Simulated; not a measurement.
# F₂GeH₄OSi: one molecule under many settings

Aim: run F₂GeH₄OSi under a spread of inputs, and see what each costs and gives.

Computed with an electronic-structure code, Gaussian basis. Level: the settings change from run to run.

### 1 The molecule

The geometry comes from an earlier relaxation with PBE0-D4 in a triple-zeta def2 set; it is a stationary point, not always the lowest conformer.

SMILES `[OH][Ge]([F])([F])[SiH3]`, 9 atoms, charge 0, spin multiplicity 1.

Atoms are counted from 1 here; the program's logs count them from 0.

Bond lengths: O1–Ge2 1.752 Å, O1–H6 0.962 Å, Ge2–F3 1.732 Å, Ge2–F4 1.732 Å, Ge2–Si5 2.377 Å, Si5–H7 1.481 Å, Si5–H8 1.481 Å, Si5–H9 1.481 Å. Angles: Ge2–O1–H6 113.6°, O1–Ge2–F3 107.7°, O1–Ge2–F4 107.6°, O1–Ge2–Si5 113.0°, F3–Ge2–F4 102.2°, F3–Ge2–Si5 112.8°, F4–Ge2–Si5 112.9°, Ge2–Si5–H7 107.3°, Ge2–Si5–H8 107.7°, Ge2–Si5–H9 107.7°, H7–Si5–H8 111.3°, H7–Si5–H9 111.3°, H8–Si5–H9 111.3°.

Coordinates:

```mol
F2GeH4OSi
  3D, bonds by distance, orders not assigned

  9  8  0  0  0  0  0  0  0  0999 V2000
    0.6374    1.9627   -0.1239 O   0  0
    0.6667    0.2359   -0.4198 Ge  0  0
    0.7029   -0.0048   -2.1346 F   0  0
    2.2223   -0.3522    0.0641 F   0  0
   -1.1255   -0.9169    0.6333 Si  0  0
    1.3710    2.4350   -0.5287 H   0  0
   -0.9889   -2.3515    0.2919 H   0  0
   -2.3918   -0.3568    0.1073 H   0  0
   -1.0055   -0.6976    2.0932 H   0  0
  1  2  8  0
  2  3  8  0
  2  4  8  0
  2  5  8  0
  1  6  8  0
  5  7  8  0
  5  8  8  0
  5  9  8  0
M  END
```

### 2 CAM-B3LYP/cc-pVTZ-DK

Set apart from the defaults: relativity set to scalar.

Input file in.yaml:

```yaml
crystal:
  periodic: [false, false, false]
  atoms:
    - {symbol: O, position_ang: [0.637398, 1.962693, -0.123851]}
    - {symbol: Ge, position_ang: [0.666702, 0.235906, -0.419795]}
    - {symbol: F, position_ang: [0.702894, -0.004845, -2.134570]}
    - {symbol: F, position_ang: [2.222341, -0.352226, 0.064123]}
    - {symbol: Si, position_ang: [-1.125534, -0.916900, 0.633329]}
    - {symbol: H, position_ang: [1.371048, 2.434998, -0.528714]}
    - {symbol: H, position_ang: [-0.988909, -2.351503, 0.291862]}
    - {symbol: H, position_ang: [-2.391815, -0.356847, 0.107276]}
    - {symbol: H, position_ang: [-1.005525, -0.697574, 2.093241]}
basis:
  gaussian: {orbitals: cc-pVTZ-DK}
hamiltonian: {xc: {name: CAM-B3LYP}, pseudopotentials: {relativity: scalar}}
output: {forces: true}
```

Started as:

```
$ dft run in.yaml --threads 4 --pin off --events-out ev --progress --plain --max-ram 10444MiB
```

What it wrote (excerpt; [...] marks lines left out):

```text
Functional definition: CAM-B3LYP
  name "CAM-B3LYP"
  cite "Yanai, Tew & Handy, Chem. Phys. Lett. 393, 51 (2004) doi:10.1016/j.cplett.2004.06.011"
  cite "Iikura, Tsuneda, Yanai & Hirao, J. Chem. Phys. 115, 3540 (2001) doi:10.1063/1.1383587"
  cite "Becke, Phys. Rev. A 38, 3098 (1988) doi:10.1103/PhysRevA.38.3098"
  cite "Lee, Yang & Parr, Phys. Rev. B 37, 785 (1988) doi:10.1103/PhysRevB.37.785"
  cite "Vosko, Wilk & Nusair, Can. J. Phys. 58, 1200 (1980) doi:10.1139/p80-159"
[...]
  # Exact exchange under (alpha + beta erf(omega r))/r, Becke's under what is left of 1/r.
[...]
1395 factors; their error is unknown
310 factors; integrals over basis functions are off by at most 1.1e-5 eV
[...]
mean field -72566.55252769 eV, -2666.7716180166 hartree, gradient 7.2e-5 eV, S^2 0.000000; 0 other end points of the search recorded, 0 dependent functions left out
[...]
reference -72566.55266639 eV, -2666.7716231136 hartree; 38, 38 occupied and 185, 185 virtual orbitals, 1395 factors
Total energy: -72566.55266639 eV, -2666.7716231136 hartree
Relativity: scalar
Atom 0 at     0.637398     1.962693    -0.123851 Å, force     0.051010    -0.156162    -0.056751 eV/Å
Atom 1 at     0.666702     0.235906    -0.419795 Å, force    -0.095115     0.017681     0.068584 eV/Å
Atom 2 at     0.702894    -0.004845    -2.134570 Å, force     0.016574     0.025484     0.063868 eV/Å
Atom 3 at     2.222341    -0.352226     0.064123 Å, force    -0.049616     0.039614    -0.030792 eV/Å
Atom 4 at    -1.125534    -0.916900     0.633329 Å, force    -0.018866    -0.019656     0.009367 eV/Å
Atom 5 at     1.371048     2.434998    -0.528714 Å, force    -0.006983     0.026764     0.006201 eV/Å
Atom 6 at    -0.988909    -2.351503     0.291862 Å, force    -0.005482     0.121769     0.024913 eV/Å
Atom 7 at    -2.391815    -0.356847     0.107276 Å, force     0.111225    -0.041902     0.038826 eV/Å
Atom 8 at    -1.005525    -0.697574     2.093241 Å, force    -0.002748    -0.013593    -0.124217 eV/Å
Dipole moment:    -0.393042    -0.028320     0.275096 e Å
```

It took 4.7 s on 4 threads of Arm Neoverse V2, shared host; peak memory 0.8 GiB.

Largest force 0.174 eV/Å, dipole 2.31 D.

### 3 RPBE/def2-mTZVP

Options: finite nuclei, D3(BJ) dispersion.

Changes to in.yaml since step 2:

```diff
@@ -13,4 +13,4 @@
 basis:
-  gaussian: {orbitals: cc-pVTZ-DK}
-hamiltonian: {xc: {name: CAM-B3LYP}, pseudopotentials: {relativity: scalar}}
+  gaussian: {orbitals: def2-mTZVP, nuclear_model: gaussian}
+hamiltonian: {xc: {name: RPBE}, dispersion: d3bj}
 output: {forces: true}
```

The command is unchanged.

What it wrote (excerpt; [...] marks lines left out):

```text
Functional definition: RPBE
  name "RPBE"
  cite "Hammer, Hansen & Nørskov, Phys. Rev. B 59, 7413 (1999) doi:10.1103/PhysRevB.59.7413"
  cite "Perdew, Burke & Ernzerhof, Phys. Rev. Lett. 77, 3865 (1996) doi:10.1103/PhysRevLett.77.3865"
[...]
1171 factors; their error is unknown
[...]
mean field -71943.11318238 eV, -2643.8606446589 hartree, gradient 1.5e-5 eV, S^2 0.000000; 0 other end points of the search recorded, 0 dependent functions left out
[...]
reference -71943.11322317 eV, -2643.8606461581 hartree; 38, 38 occupied and 94, 94 virtual orbitals, 1171 factors
Total energy: -71944.26447384 eV, -2643.9029538396 hartree
Atom 0 at     0.637398     1.962693    -0.123851 Å, force    -0.630003     0.636865     0.517500 eV/Å
Atom 1 at     0.666702     0.235906    -0.419795 Å, force    -0.869825    -0.360134     0.545426 eV/Å
Atom 2 at     0.702894    -0.004845    -2.134570 Å, force    -0.013130    -0.188538    -1.112279 eV/Å
Atom 3 at     2.222341    -0.352226     0.064123 Å, force     0.990371    -0.418803     0.340020 eV/Å
Atom 4 at    -1.125534    -0.916900     0.633329 Å, force     0.157914     0.133561    -0.088050 eV/Å
Atom 5 at     1.371048     2.434998    -0.528714 Å, force     0.532197     0.306143    -0.300690 eV/Å
Atom 6 at    -0.988909    -2.351503     0.291862 Å, force     0.021074    -0.207068    -0.050087 eV/Å
Atom 7 at    -2.391815    -0.356847     0.107276 Å, force    -0.195188     0.073666    -0.070426 eV/Å
Atom 8 at    -1.005525    -0.697574     2.093241 Å, force     0.006589     0.024307     0.218587 eV/Å
Dipole moment:    -0.350945    -0.007002     0.248743 e Å
```

It took 1.2 s on 4 threads of Arm Neoverse V2, shared host.

Largest force 1.128 eV/Å, dipole 2.07 D.

### 4 CCSD/def2-SVPD

Changes to in.yaml since step 3:

```diff
@@ -13,4 +13,4 @@
 basis:
-  gaussian: {orbitals: def2-mTZVP, nuclear_model: gaussian}
-hamiltonian: {xc: {name: RPBE}, dispersion: d3bj}
-output: {forces: true}
+  gaussian: {orbitals: def2-SVPD}
+hamiltonian: {xc: {name: HF}}
+correlation: {method: ccsd}
```

The command is unchanged.

What it wrote (excerpt; [...] marks lines left out):

```text
Functional definition: HF
  name "HF"
  cite "Fock, Z. Phys. 61, 126 (1930) doi:10.1007/BF01340294"
  parent pbe
[...]
1578 factors; integrals over basis functions are off by at most 9.0e-4 eV
[...]
mean field -71836.12182620 eV, -2639.9287848407 hartree, gradient 1.5e-6 eV, S^2 0.000000; 0 other end points of the search recorded, 0 dependent functions left out
17 core orbitals not correlated: weight in the atoms' cores, before any rotation towards them, 1.000 or more for the frozen orbitals, at most 0.000 for the correlated occupied ones
reference -71836.12182620 eV, -2639.9287848407 hartree; 21, 21 occupied and 125, 125 virtual orbitals, 1578 factors
second order -25.25138979 eV of doubles, -0.00000000 eV of singles
cycle   1  -24.99211687 eV  change    2.6e-1 eV  update   1.4e-1
[...]
cycle   9  -25.85613252 eV  change    1.7e-6 eV  update   2.2e-5
Total energy: -71861.97795872 eV, -2640.8789801849 hartree
```

It took 16 s on 4 threads of Arm Neoverse V2, shared host; peak memory 1.6 GiB.

T1 0.014.

### 5 wB97/cc-pVTZ-DK

This run has high accuracy, the search for lower states set to light.

Changes to in.yaml since step 4:

```diff
@@ -13,4 +13,6 @@
 basis:
-  gaussian: {orbitals: def2-SVPD}
-hamiltonian: {xc: {name: HF}}
-correlation: {method: ccsd}
+  gaussian: {orbitals: cc-pVTZ-DK}
+hamiltonian: {xc: {name: wB97}}
+accuracy: high
+scf: {lower_state_search: light}
+output: {forces: true}
```

The command is unchanged.

What it wrote (excerpt; [...] marks lines left out):

```text
Functional definition: wB97
  name "wB97"
  cite "Chai & Head-Gordon, J. Chem. Phys. 128, 084106 (2008) doi:10.1063/1.2834918"
  cite "Becke, J. Chem. Phys. 107, 8554 (1997) doi:10.1063/1.475007"
[...]
  # The coefficients of nought are those of the uniform gas.
[...]
      + integral(e_c_pw_opposite_spin*poly(b97_u_opposite, 1, cos1, cos2, cos3, cos4))
3801 factors; integrals over basis functions are off by at most 1.7e-8 eV
752 factors; integrals over basis functions are off by at most 2.1e-9 eV
[...]
mean field -72568.48735542 eV, -2666.8427216244 hartree, gradient 6.0e-8 eV, S^2 0.000000; 0 other end points of the search recorded, 0 dependent functions left out
[...]
reference -72568.48735417 eV, -2666.8427215783 hartree; 38, 38 occupied and 185, 185 virtual orbitals, 3801 factors
Total energy: -72568.48735417 eV, -2666.8427215783 hartree
Relativity: scalar
Atom 0 at     0.637398     1.962693    -0.123851 Å, force     0.060537    -0.078069    -0.049962 eV/Å
Atom 1 at     0.666702     0.235906    -0.419795 Å, force    -0.234458     0.020954     0.165690 eV/Å
Atom 2 at     0.702894    -0.004845    -2.134570 Å, force     0.005977     0.001873    -0.079179 eV/Å
Atom 3 at     2.222341    -0.352226     0.064123 Å, force     0.074621    -0.015073     0.021377 eV/Å
Atom 4 at    -1.125534    -0.916900     0.633329 Å, force     0.057753     0.034434    -0.034950 eV/Å
Atom 5 at     1.371048     2.434998    -0.528714 Å, force    -0.036598    -0.009513     0.019525 eV/Å
Atom 6 at    -0.988909    -2.351503     0.291862 Å, force     0.006560     0.058853     0.005708 eV/Å
Atom 7 at    -2.391815    -0.356847     0.107276 Å, force     0.058083    -0.013098     0.011997 eV/Å
Atom 8 at    -1.005525    -0.697574     2.093241 Å, force     0.007526    -0.000360    -0.060205 eV/Å
Dipole moment:    -0.382189    -0.028245     0.267589 e Å
```

Run time: 28 s. Hardware: 4 threads of Arm Neoverse V2, shared host; peak memory 1.7 GiB.

Largest force 0.288 eV/Å, dipole 2.25 D.

### 6 r2SCANh/def2-mTZVPP

Changes to in.yaml since step 5:

```diff
@@ -13,6 +13,4 @@
 basis:
-  gaussian: {orbitals: cc-pVTZ-DK}
-hamiltonian: {xc: {name: wB97}}
-accuracy: high
-scf: {lower_state_search: light}
+  gaussian: {orbitals: def2-mTZVPP}
+hamiltonian: {xc: {name: r2SCANh}}
 output: {forces: true}
```

Launched as before.

What it wrote (excerpt; [...] marks lines left out):

```text
Functional definition: r2SCANh
  name "r2SCANh"
  cite "Bursch, Neugebauer, Ehlert & Grimme, J. Chem. Phys. 156, 134105 (2022) doi:10.1063/5.0086040"
  cite "Furness, Kaplan, Ning, Perdew & Sun, J. Phys. Chem. Lett. 11, 8208 (2020) doi:10.1021/acs.jpclett.0c02405"
  cite "Furness, Kaplan, Ning, Perdew & Sun, J. Phys. Chem. Lett. 11, 9248 (2020) doi:10.1021/acs.jpclett.0c03077"
  parent r2scan
[...]
1309 factors; their error is unknown
[...]
mean field -71943.31738555 eV, -2643.8681489869 hartree, gradient 2.5e-5 eV, S^2 0.000000; 0 other end points of the search recorded, 0 dependent functions left out
[...]
reference -71943.31739565 eV, -2643.8681493582 hartree; 38, 38 occupied and 117, 117 virtual orbitals, 1309 factors
Total energy: -71943.31739565 eV, -2643.8681493582 hartree
Atom 0 at     0.637398     1.962693    -0.123851 Å, force    -0.031525     0.065344     0.032965 eV/Å
Atom 1 at     0.666702     0.235906    -0.419795 Å, force    -0.125635    -0.089208     0.073382 eV/Å
Atom 2 at     0.702894    -0.004845    -2.134570 Å, force     0.018530    -0.012439    -0.063711 eV/Å
Atom 3 at     2.222341    -0.352226     0.064123 Å, force     0.063317    -0.023637     0.001344 eV/Å
Atom 4 at    -1.125534    -0.916900     0.633329 Å, force     0.002136     0.005736    -0.000917 eV/Å
Atom 5 at     1.371048     2.434998    -0.528714 Å, force     0.032785     0.026583    -0.019379 eV/Å
Atom 6 at    -0.988909    -2.351503     0.291862 Å, force    -0.007278     0.072955     0.017705 eV/Å
Atom 7 at    -2.391815    -0.356847     0.107276 Å, force     0.058750    -0.031390     0.029254 eV/Å
Atom 8 at    -1.005525    -0.697574     2.093241 Å, force    -0.011079    -0.013945    -0.070642 eV/Å
Dipole moment:    -0.381257    -0.027210     0.266761 e Å
```

Wall time 3.7 s (4 threads of Arm Neoverse V2, shared host); peak memory 0.47 GiB.

Largest force 0.171 eV/Å, dipole 2.24 D.

(Part 1 of 2 ends here.)
